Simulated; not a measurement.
# CH12GeO12Si3: a spread of methods and bases, part 2 of 2

Gaussian basis; the settings change from run to run.

## (8) SVWN5/def2-TZVPP

in.yaml reads:

```yaml
crystal:
  periodic: [false, false, false]
  atoms:
    - {symbol: C, position_ang: [-2.056465, -1.635180, -1.843370]}
    - {symbol: Ge, position_ang: [-0.629630, -0.743877, -0.938848]}
    - {symbol: O, position_ang: [-1.039728, 0.944409, -0.608340]}
    - {symbol: Si, position_ang: [-0.333216, 2.206580, 0.130028]}
    - {symbol: O, position_ang: [0.569648, 3.072815, -0.938009]}
    - {symbol: O, position_ang: [0.697051, 1.722658, 1.297474]}
    - {symbol: O, position_ang: [-1.481078, 3.175484, 0.741754]}
    - {symbol: O, position_ang: [0.860422, -0.747001, -1.871429]}
    - {symbol: Si, position_ang: [2.324115, -0.133451, -1.507412]}
    - {symbol: O, position_ang: [2.581981, 1.372447, -2.034072]}
    - {symbol: O, position_ang: [2.431116, -0.081345, 0.149614]}
    - {symbol: O, position_ang: [3.418989, -1.123269, -2.179309]}
    - {symbol: O, position_ang: [-0.173138, -1.466768, 0.612585]}
    - {symbol: Si, position_ang: [-0.930634, -1.401063, 2.058195]}
    - {symbol: O, position_ang: [-0.232352, -0.296362, 3.018787]}
    - {symbol: O, position_ang: [-2.491409, -1.081897, 1.670887]}
    - {symbol: O, position_ang: [-0.883246, -2.823879, 2.847560]}
    - {symbol: H, position_ang: [-2.288133, -1.109429, -2.769054]}
    - {symbol: H, position_ang: [-1.758230, -2.658158, -2.070398]}
    - {symbol: H, position_ang: [-2.928378, -1.642419, -1.190235]}
    - {symbol: H, position_ang: [0.089672, 3.602023, -1.578037]}
    - {symbol: H, position_ang: [1.470040, 1.211906, 0.981074]}
    - {symbol: H, position_ang: [-2.296752, 2.756086, 1.019305]}
    - {symbol: H, position_ang: [1.998868, 2.075826, -1.708895]}
    - {symbol: H, position_ang: [2.046710, -0.852632, 0.583373]}
    - {symbol: H, position_ang: [4.289701, -0.757211, -2.339594]}
    - {symbol: H, position_ang: [0.079493, 0.517757, 2.587524]}
    - {symbol: H, position_ang: [-3.138685, -1.187995, 2.369195]}
    - {symbol: H, position_ang: [-0.196714, -2.916024, 3.509647]}
basis:
  gaussian: {orbitals: def2-TZVPP}
hamiltonian: {xc: {name: SVWN5}}
output: {forces: true}
```

On the command line:

```bash
dft run in.yaml --threads 11 --pin off --events-out ev --progress --plain --max-ram 110592MiB --backend cuda --devices 0, --max-vram 75GiB
```

The log of the run, shortened:

```text
Functional definition: SVWN5
  name "SVWN5"
  cite "Dirac, Proc. Camb. Phil. Soc. 26, 376 (1930) doi:10.1017/S0305004100016108"
  cite "Slater, Phys. Rev. 81, 385 (1951) doi:10.1103/PhysRev.81.385"
  cite "Vosko, Wilk & Nusair, Can. J. Phys. 58, 1200 (1980) doi:10.1139/p80-159"
[...]
3922 factors; their error is unknown
[...]
mean field -105619.69629631 eV, -3881.4522472878 hartree, gradient 2.2e-5 eV, S^2 0.000000; 0 other end points of the search recorded, 0 dependent functions left out
[...]
reference -105619.69635967 eV, -3881.4522496165 hartree; 94, 94 occupied and 651, 651 virtual orbitals, 3922 factors
Total energy: -105619.69635967 eV, -3881.4522496165 hartree
Atom 0 at    -2.056465    -1.635180    -1.843370 Å, force     0.379964     0.236905     0.209150 eV/Å
Atom 1 at    -0.629630    -0.743877    -0.938848 Å, force    -0.060753    -0.010703     0.022798 eV/Å
[...]
Atom 19 at    -2.928378    -1.642419    -1.190235 Å, force    -0.208465     0.019683     0.222959 eV/Å
Atom 20 at     0.089672     3.602023    -1.578037 Å, force    -0.269456     0.324774    -0.401725 eV/Å
Atom 21 at     1.470040     1.211906     0.981074 Å, force     0.614624    -0.504584    -0.294114 eV/Å
Atom 22 at    -2.296752     2.756086     1.019305 Å, force    -0.496429    -0.242844     0.166272 eV/Å
Atom 23 at     1.998868     2.075826    -1.708895 Å, force    -0.515934     0.563009     0.281352 eV/Å
Atom 24 at     2.046710    -0.852632     0.583373 Å, force    -0.354892    -0.513971     0.314882 eV/Å
Atom 25 at     4.289701    -0.757211    -2.339594 Å, force     0.517578     0.206774    -0.105986 eV/Å
Atom 26 at     0.079493     0.517757     2.587524 Å, force     0.271864     0.667262    -0.411851 eV/Å
Atom 27 at    -3.138685    -1.187995     2.369195 Å, force    -0.405643    -0.060305     0.409510 eV/Å
Atom 28 at    -0.196714    -2.916024     3.509647 Å, force     0.406482    -0.059698     0.400495 eV/Å
Dipole moment:    -0.587495    -0.077344    -0.127132 e Å
```

It took 2.8 s on 1 × H100 with 11 threads, shared host.

Largest force 0.848 eV/Å, dipole 2.91 D.

## (9) B2PLYP/def2-SVPD

Options: multiplicity 3.

Edit in.yaml of step 8 so:

```diff
@@ -33,4 +33,4 @@
 basis:
-  gaussian: {orbitals: def2-TZVPP}
-hamiltonian: {xc: {name: SVWN5}}
-output: {forces: true}
+  gaussian: {orbitals: def2-SVPD}
+magnetization: {spin_polarized: true, initial_magnetization: 2}
+hamiltonian: {xc: {name: B2PLYP}}
```

Same command.

The log of the run, shortened:

```text
Functional definition: B2PLYP
  name "B2PLYP"
  cite "Grimme, J. Chem. Phys. 124, 034108 (2006) doi:10.1063/1.2148954"
  cite "Becke, Phys. Rev. A 38, 3098 (1988) doi:10.1103/PhysRevA.38.3098"
  cite "Lee, Yang & Parr, Phys. Rev. B 37, 785 (1988) doi:10.1103/PhysRevB.37.785"
[...]
4857 factors; integrals over basis functions are off by at most 1.2e-3 eV
[...]
mean field -105860.27874791 eV, -3890.2934893117 hartree, gradient 6.4e-6 eV, S^2 2.007393; 10 other end points of the search recorded, 0 dependent functions left out
37 core orbitals not correlated: weight in the atoms' cores, before any rotation towards them, 1.000 or more for the frozen orbitals, at most 0.000 for the correlated occupied ones
reference -105860.27904544 eV, -3890.2935002458 hartree; 58, 56 occupied and 407, 409 virtual orbitals, 4857 factors
second order -99.29026171 eV of doubles, -0.00000000 eV of singles
Total energy: -105887.08741611 eV, -3891.2786896962 hartree
```

It took 26 s on 1 × H100 with 11 threads, shared host; peak host memory 4.7 GiB.

⟨S²⟩ 2.007.

## (10) BHLYP/cc-pVTZ

Edit in.yaml of step 9 so:

```diff
@@ -33,4 +33,3 @@
 basis:
-  gaussian: {orbitals: def2-SVPD}
-magnetization: {spin_polarized: true, initial_magnetization: 2}
-hamiltonian: {xc: {name: B2PLYP}}
+  gaussian: {orbitals: cc-pVTZ}
+hamiltonian: {xc: {name: BHLYP}}
```

Same command.

The log of the run:

```text
Functional definition: BHLYP
  name "BHLYP"
  cite "Becke, J. Chem. Phys. 98, 1372 (1993) doi:10.1063/1.464304"
  cite "Becke, Phys. Rev. A 38, 3098 (1988) doi:10.1103/PhysRevA.38.3098"
  cite "Lee, Yang & Parr, Phys. Rev. B 37, 785 (1988) doi:10.1103/PhysRevB.37.785"
  parameter a = 0.5
  exchange = (1 - a)*b88_x + a*exact_x
  correlation = lyp_c
4626 factors; their error is unknown
mean field evaluation 1: about -105936.8342 eV, gradient 1.5e2 eV
mean field evaluation 2: about -105933.5139 eV, gradient 1.5e2 eV
mean field evaluation 4: about -105968.1883 eV, gradient 3.6e0 eV
mean field evaluation 8: about -105968.2089 eV, gradient 7.6e-2 eV
mean field evaluation 16: about -105968.9025 eV, gradient 4.9e-4 eV
mean field -105968.90250525 eV, -3894.2853387659 hartree, gradient 4.6e-5 eV, S^2 0.000000; 0 other end points of the search recorded, 0 dependent functions left out
reference -105968.90278493 eV, -3894.2853490439 hartree; 94, 94 occupied and 609, 609 virtual orbitals, 4626 factors
Total energy: -105968.90278493 eV, -3894.2853490439 hartree
```

Run time: 3 s. Hardware: 1 × H100 with 11 threads, shared host.

## (11) All runs side by side

```csv
level,charge,multiplicity,geometry,functions,energy (eV),time
r2SCANh/def2-SVPD,1,2,relaxed,502,-105909.465,23 s
wB97X-V/def2-SVPD,0,1,shaken,502,-105897.429,5.5 s
r2SCAN50/STO-3G,0,1,"shaken, point charge",122,-104656.203,1.9 s
BLYP/aug-cc-pVDZ,0,1,relaxed,524,-105967.254,2.3 s
CAM-B3LYP/pcseg-2,0,1,"relaxed, point charge",703,-105980.269,4.8 s
r2SCAN50/6-31G*,0,1,relaxed,311,-105934.349,2.6 s
SVWN5/def2-TZVPP,0,1,relaxed,745,-105619.696,2.8 s
B2PLYP/def2-SVPD,0,3,relaxed,502,-105887.087,26 s
BHLYP/cc-pVTZ,0,1,relaxed,703,-105968.903,3 s
```

## (12) Results

This closing draws on all 2 parts.

```
                                         quantity                   value
                                             runs                       9
                                         quickest  r2SCAN50/STO-3G, 1.9 s
                                          slowest  B2PLYP/def2-SVPD, 26 s
spread of total energies, same state and geometry                349.2 eV
                  dipole, same state and geometry          2.91 to 3.06 D
```

**Reading.** Run time spans a factor of 13, from r2SCAN50/STO-3G to B2PLYP/def2-SVPD. The jobs differ in tasks and options as well as level. At the PBE0-D4/def2-TZVP geometry and in the same state, runs without warnings or point charges leave forces up to 0.85 eV/Å (SVWN5/def2-TZVPP), against 35.4 eV/Å where the atoms were moved.

Hardware for the timed runs behind this: one NVIDIA H100 GPU, with 11 threads (processor not recorded). The program was a development build.
